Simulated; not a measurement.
# MgSe+ (doublet): the correlation ladder at distance Se1–Mg2 = 2.638 Å, cc-pVDZ

Aim: climb from Hartree-Fock through coupled cluster and multireference methods for MgSe+ (doublet) at one geometry and basis, and see what each rung misses.

The runs use an electronic-structure code, Gaussian basis; cc-pVDZ, core rule «outside noble gas», up to 19 orbitals frozen.

To be run: UHF; CCSD(T) on ROHF; CCSD(T) on UHF; BCCD(T) on ROHF; CISD as a restricted active space (open shells left free, so some higher excitations enter); CCSDT(Q) on ROHF; CCSDT(Q) on UHF; CASSCF and MRCISD+Q, 3 electrons in 3 orbitals; CASSCF and NEVPT2, 3 electrons in 3 orbitals; Full CI; Full CI in the symmetry of the determinant.

42 further runs of the same task are left out: 23 for a known fault of the program, 15 that didn't finish, 4 set aside as unsound or not needed. Runs told in other sessions of the task aren't counted.

## 1. The system

The geometry derives from a PBE0/def2-TZVP stationary point (not a proven minimum). One bond is set to the value named and the two fragments are kept rigid. No spin-orbit coupling is included. The filled d shell of Se may be among the frozen orbitals whatever the setting's name suggests.

2 atoms, charge 1, spin multiplicity 2.

Atoms are counted from 1 here; the program's logs count them from 0.

Bond lengths: Se1–Mg2 2.638 Å.

Coordinates:

```xyz
2

Se    0.00000    0.00000    0.00000
Mg    0.00000    0.00000    2.63800
```

In the tables R marks a restricted open-shell determinant and U an unrestricted one; 'pair' is the active space of 3 electrons in 3 orbitals; energies count from the table's Hartree-Fock row.

## 2. UHF

Contents of in.yaml:

```yaml
crystal:
  periodic: [false, false, false]
  atoms:
    - {symbol: Se, position_ang: [0.000000, 0.000000, 0.000000]}
    - {symbol: Mg, position_ang: [0.000000, 0.000000, 2.638000]}
basis:
  gaussian: {orbitals: cc-pVDZ}
total_charge: 1
magnetization: {spin_polarized: true, initial_magnetization: 1}
hamiltonian: {xc: hf}
output: {orbitals: {seedname: orbitals}}
```

The run is started by

```sh
$ dft run in.yaml --threads 1 --pin off --events-out ev --progress --plain --max-ram 2393MiB
```

Log:

```text
Functional definition: HF
  name "HF"
  cite "Fock, Z. Phys. 61, 126 (1930) doi:10.1007/BF01340294"
  parent pbe
  exchange = exact_x
  correlation = 0
493 factors; integrals over basis functions are off by at most 9.1e-4 eV
mean field evaluation 1: about -70725.1762 eV, gradient 1.5e1 eV
mean field evaluation 2: about -70725.1847 eV, gradient 1.5e1 eV
mean field evaluation 4: about -70727.2104 eV, gradient 9.1e-1 eV
mean field evaluation 8: about -70727.2309 eV, gradient 3.3e-1 eV
mean field evaluation 16: about -70727.3286 eV, gradient 6.6e-4 eV
mean field evaluation 32: about -70727.0047 eV, gradient 4.0e0 eV
mean field evaluation 64: about -70727.0836 eV, gradient 1.5e0 eV
mean field evaluation 96: about -70723.3411 eV, gradient 5.2e0 eV
mean field evaluation 128: about -70725.7133 eV, gradient 2.5e-1 eV
mean field evaluation 160: about -70726.8471 eV, gradient 4.5e-4 eV
mean field evaluation 192: about -70727.3270 eV, gradient 8.9e-2 eV
mean field evaluation 224: about -70726.7884 eV, gradient 1.6e0 eV
mean field -70727.33575417 eV, -2599.1816482558 hartree, gradient 2.4e-6 eV, S^2 1.759412; 5 other end points of the search recorded, 0 dependent functions left out
reference -70727.33575417 eV, -2599.1816482558 hartree; 23, 22 occupied and 22, 23 virtual orbitals, 493 factors
Total energy: -70727.33575417 eV, -2599.1816482558 hartree
```

It took 3.1 s on 1 thread of Arm Neoverse V1, shared host.

From the report: ⟨S²⟩ of the determinant 1.759 (pure doublet: 0.75). The determinant of HF (⟨S²⟩ 1.76) is far from a pure spin state, so its energy mixes those of several spin states; that is harmless only where they are near-degenerate.

## 3. CCSD(T) on ROHF

Contents of in.yaml:

```yaml
crystal:
  periodic: [false, false, false]
  atoms:
    - {symbol: Se, position_ang: [0.000000, 0.000000, 0.000000]}
    - {symbol: Mg, position_ang: [0.000000, 0.000000, 2.638000]}
basis:
  gaussian: {orbitals: cc-pVDZ}
total_charge: 1
magnetization: {spin_polarized: false, initial_magnetization: 1}
correlation: {method: ccsd_t, electrons: outside_noble_gas}
```

The command is unchanged.

Log, shortened:

```text
Functional definition: HF
  name "HF"
  cite "Fock, Z. Phys. 61, 126 (1930) doi:10.1007/BF01340294"
  parent pbe
[...]
493 factors; integrals over basis functions are off by at most 9.1e-4 eV
[...]
mean field -70727.11687130 eV, -2599.1736044584 hartree, gradient 1.6e-6 eV, S^2 0.750000; 6 other end points of the search recorded, 0 dependent functions left out
[...]
determinant -70727.11687130 eV, -2599.1736044584 hartree, with singles and doubles -70730.54110413 eV, -2599.2994426940 hartree
determinant -70725.24962070 eV, -2599.1049842647 hartree, with singles and doubles -70728.39442866 eV, -2599.2205538256 hartree
determinant -70725.09237544 eV, -2599.0992056081 hartree, with singles and doubles -70728.45781990 eV, -2599.2228834108 hartree
unrestricted determinant -70727.33575417 eV, -2599.1816482558 hartree, S^2 1.7594
19 core orbitals not correlated: weight in the atoms' cores, before any rotation towards them, 1.000 or more for the frozen orbitals, at most 0.000 for the correlated occupied ones
reference -70727.11687130 eV, -2599.1736044584 hartree; 4, 3 occupied and 22, 23 virtual orbitals, 493 factors
second order -2.86846050 eV of doubles, -0.06295793 eV of singles
cycle   1  -3.41100095 eV  change   -3.2e-2 eV  update   2.3e-2
[...]
cycle  12  -3.42357975 eV  change   -3.4e-6 eV  update   7.8e-6
perturbative correction -0.11445700 eV, -0.0042062172 hartree
Total energy: -70730.65490805 eV, -2599.3036249109 hartree
```

It took 10 s on 1 thread of Arm Neoverse V1, shared host.

From the report: correlation -3.5380 eV; T1 0.034; largest double amplitude 0.12.

## 4. CCSD(T) on UHF

Changes to in.yaml since step 3:

```diff
@@ -8,3 +8,3 @@
 total_charge: 1
-magnetization: {spin_polarized: false, initial_magnetization: 1}
+magnetization: {spin_polarized: true, initial_magnetization: 1}
 correlation: {method: ccsd_t, electrons: outside_noble_gas}
```

Same command.

Log, shortened:

```text
Functional definition: HF
  name "HF"
  cite "Fock, Z. Phys. 61, 126 (1930) doi:10.1007/BF01340294"
  parent pbe
[...]
493 factors; integrals over basis functions are off by at most 9.1e-4 eV
[...]
mean field -70727.33575417 eV, -2599.1816482558 hartree, gradient 2.4e-6 eV, S^2 1.759412; 23 other end points of the search recorded, 0 dependent functions left out
determinant -70727.33575417 eV, -2599.1816482558 hartree, with singles and doubles -70729.87797082 eV, -2599.2750729944 hartree
determinant -70727.32861697 eV, -2599.1813859683 hartree, with singles and doubles -70730.52479418 eV, -2599.2988433144 hartree
determinant -70726.84755162 eV, -2599.1637071428 hartree, with singles and doubles -70729.48292510 eV, -2599.2605553319 hartree
determinant -70725.71438271 eV, -2599.1220639537 hartree, with singles and doubles -70728.28126146 eV, -2599.2163950077 hartree
determinant -70725.25721408 eV, -2599.1052633164 hartree, with singles and doubles -70728.39770709 eV, -2599.2206743058 hartree
determinant -70725.19118157 eV, -2599.1028366662 hartree, with singles and doubles -70728.45943780 eV, -2599.2229428673 hartree
determinant -70727.33575417 eV, -2599.1816482558 hartree, with singles and doubles -70729.88984074 eV, -2599.2755092060 hartree
determinant -70727.32861697 eV, -2599.1813859683 hartree, with singles and doubles -70730.54752943 eV, -2599.2996788197 hartree
19 core orbitals not correlated: weight in the atoms' cores, before any rotation towards them, 1.000 or more for the frozen orbitals, at most 0.000 for the correlated occupied ones
reference -70727.32861697 eV, -2599.1813859683 hartree; 4, 3 occupied and 22, 23 virtual orbitals, 493 factors
second order -2.55346860 eV of doubles, -0.00000000 eV of singles
cycle   1  -3.21891203 eV  change    4.4e-7 eV  update   8.5e-5
[...]
cycle   3  -3.21891188 eV  change    7.3e-8 eV  update   5.4e-6
perturbative correction -0.09750228 eV, -0.0035831427 hartree
Total energy: -70730.64503112 eV, -2599.3032619406 hartree
```

It took 27 s on 1 thread of Arm Neoverse V1, shared host.

From the report: ⟨S²⟩ of the determinant 1.116 (pure doublet: 0.75); correlation -3.3164 eV; T1 0.075; largest double amplitude 0.13.

## 5. BCCD(T) on ROHF

Changes to in.yaml since step 4:

```diff
@@ -8,3 +8,3 @@
 total_charge: 1
-magnetization: {spin_polarized: true, initial_magnetization: 1}
-correlation: {method: ccsd_t, electrons: outside_noble_gas}
+magnetization: {spin_polarized: false, initial_magnetization: 1}
+correlation: {method: bccd_t, electrons: outside_noble_gas}
```

Same command.

Log, shortened:

```text
Functional definition: HF
  name "HF"
  cite "Fock, Z. Phys. 61, 126 (1930) doi:10.1007/BF01340294"
  parent pbe
[...]
493 factors; integrals over basis functions are off by at most 9.1e-4 eV
[...]
mean field -70727.11687130 eV, -2599.1736044584 hartree, gradient 1.6e-6 eV, S^2 0.750000; 6 other end points of the search recorded, 0 dependent functions left out
[...]
determinant -70727.11687130 eV, -2599.1736044584 hartree, with singles and doubles -70730.54110413 eV, -2599.2994426940 hartree
determinant -70725.24962070 eV, -2599.1049842647 hartree, with singles and doubles -70728.39442866 eV, -2599.2205538256 hartree
determinant -70725.09237544 eV, -2599.0992056081 hartree, with singles and doubles -70728.45781990 eV, -2599.2228834108 hartree
unrestricted determinant -70727.33575417 eV, -2599.1816482558 hartree, S^2 1.7594
19 core orbitals not correlated: weight in the atoms' cores, before any rotation towards them, 1.000 or more for the frozen orbitals, at most 0.000 for the correlated occupied ones
reference -70727.11687130 eV, -2599.1736044584 hartree; 4, 3 occupied and 22, 23 virtual orbitals, 493 factors
second order -2.86846050 eV of doubles, -0.06295793 eV of singles
cycle   1  -3.41009967 eV  change   -3.1e-2 eV  update   2.3e-2
[...]
cycle  14  -3.41866908 eV  change    4.2e-6 eV  update   3.4e-6
perturbative correction -0.11566885 eV, -0.0042507517 hartree
Total energy: -70730.65120922 eV, -2599.3034889814 hartree
```

Wall time 11 s (1 thread of Arm Neoverse V1, shared host).

From the report: correlation -3.5343 eV; largest double amplitude 0.12.

## 6. CISD as a restricted active space (open shells left free, so some higher excitations enter)

Changes to in.yaml since step 5:

```diff
@@ -9,2 +9,2 @@
 magnetization: {spin_polarized: false, initial_magnetization: 1}
-correlation: {method: bccd_t, electrons: outside_noble_gas}
+correlation: {active_space: {ras: {orbitals: [3, 1, 22], electrons: 7, max_holes: 2, max_particles: 2}, fixed_orbitals: true}}
```

Same command.

Log:

```text
Functional definition: HF
  name "HF"
  cite "Fock, Z. Phys. 61, 126 (1930) doi:10.1007/BF01340294"
  parent pbe
  exchange = exact_x
  correlation = 0
493 factors; integrals over basis functions are off by at most 9.1e-4 eV
mean field evaluation 1: about -70725.2067 eV, gradient 2.0e1 eV
mean field evaluation 2: about -70725.2149 eV, gradient 2.0e1 eV
mean field evaluation 4: about -70726.6567 eV, gradient 7.6e0 eV
mean field evaluation 8: about -70727.1158 eV, gradient 2.2e-1 eV
mean field evaluation 16: about -70727.0522 eV, gradient 2.9e0 eV
mean field evaluation 32: about -70725.7614 eV, gradient 2.0e0 eV
mean field -70727.11687130 eV, -2599.1736044584 hartree, gradient 1.6e-6 eV, S^2 0.750000; 5 other end points of the search recorded, 0 dependent functions left out
reference -70727.11687130 eV, -2599.1736044584 hartree; 23, 22 occupied and 22, 23 virtual orbitals, 493 factors
state -70730.38203360 eV, -2599.2935969598 hartree
Total energy: -70730.38203360 eV, -2599.2935969598 hartree
```

It took 1.8 s on 1 thread of Arm Neoverse V1, shared host.

From the report: 3,204 determinants.

## 7. CCSDT(Q) on ROHF

Changes to in.yaml since step 6:

```diff
@@ -9,2 +9,2 @@
 magnetization: {spin_polarized: false, initial_magnetization: 1}
-correlation: {active_space: {ras: {orbitals: [3, 1, 22], electrons: 7, max_holes: 2, max_particles: 2}, fixed_orbitals: true}}
+correlation: {method: ccsdt_q, electrons: outside_noble_gas}
```

Launched as before.

Log, shortened:

```text
Functional definition: HF
  name "HF"
  cite "Fock, Z. Phys. 61, 126 (1930) doi:10.1007/BF01340294"
  parent pbe
[...]
844 factors; integrals over basis functions are off by at most 1.9e-7 eV
[...]
mean field -70727.11689192 eV, -2599.1736052164 hartree, gradient 1.5e-6 eV, S^2 0.750000; 5 other end points of the search recorded, 0 dependent functions left out
[...]
determinant -70727.11689192 eV, -2599.1736052164 hartree, with singles and doubles -70730.54112401 eV, -2599.2994434246 hartree
determinant -70725.24964459 eV, -2599.1049851425 hartree, with singles and doubles -70728.39445584 eV, -2599.2205548246 hartree
determinant -70725.09240862 eV, -2599.0992068272 hartree, with singles and doubles -70728.45785140 eV, -2599.2228845684 hartree
unrestricted determinant -70727.33577855 eV, -2599.1816491516 hartree, S^2 1.7594
19 core orbitals not correlated: weight in the atoms' cores, before any rotation towards them, 1.000 or more for the frozen orbitals, at most 0.000 for the correlated occupied ones
reference -70727.11689192 eV, -2599.1736052164 hartree; 4, 3 occupied and 22, 23 virtual orbitals, 844 factors
second order -2.86846683 eV of doubles, -0.06295774 eV of singles
cycle   1  -3.25745958 eV  change   -3.3e-1 eV  update   7.6e-2
[...]
cycle  25  -3.56190082 eV  change   -2.8e-7 eV  update   5.8e-7
perturbative correction -0.00969819 eV, -0.0003564019 hartree
Total energy: -70730.68849093 eV, -2599.3048590589 hartree
```

Wall time 18 s (1 thread of Arm Neoverse V1, shared host).

From the report: correlation -3.5716 eV; T1 0.036; largest double amplitude 0.14.

(Continued in part 2 of 2.)
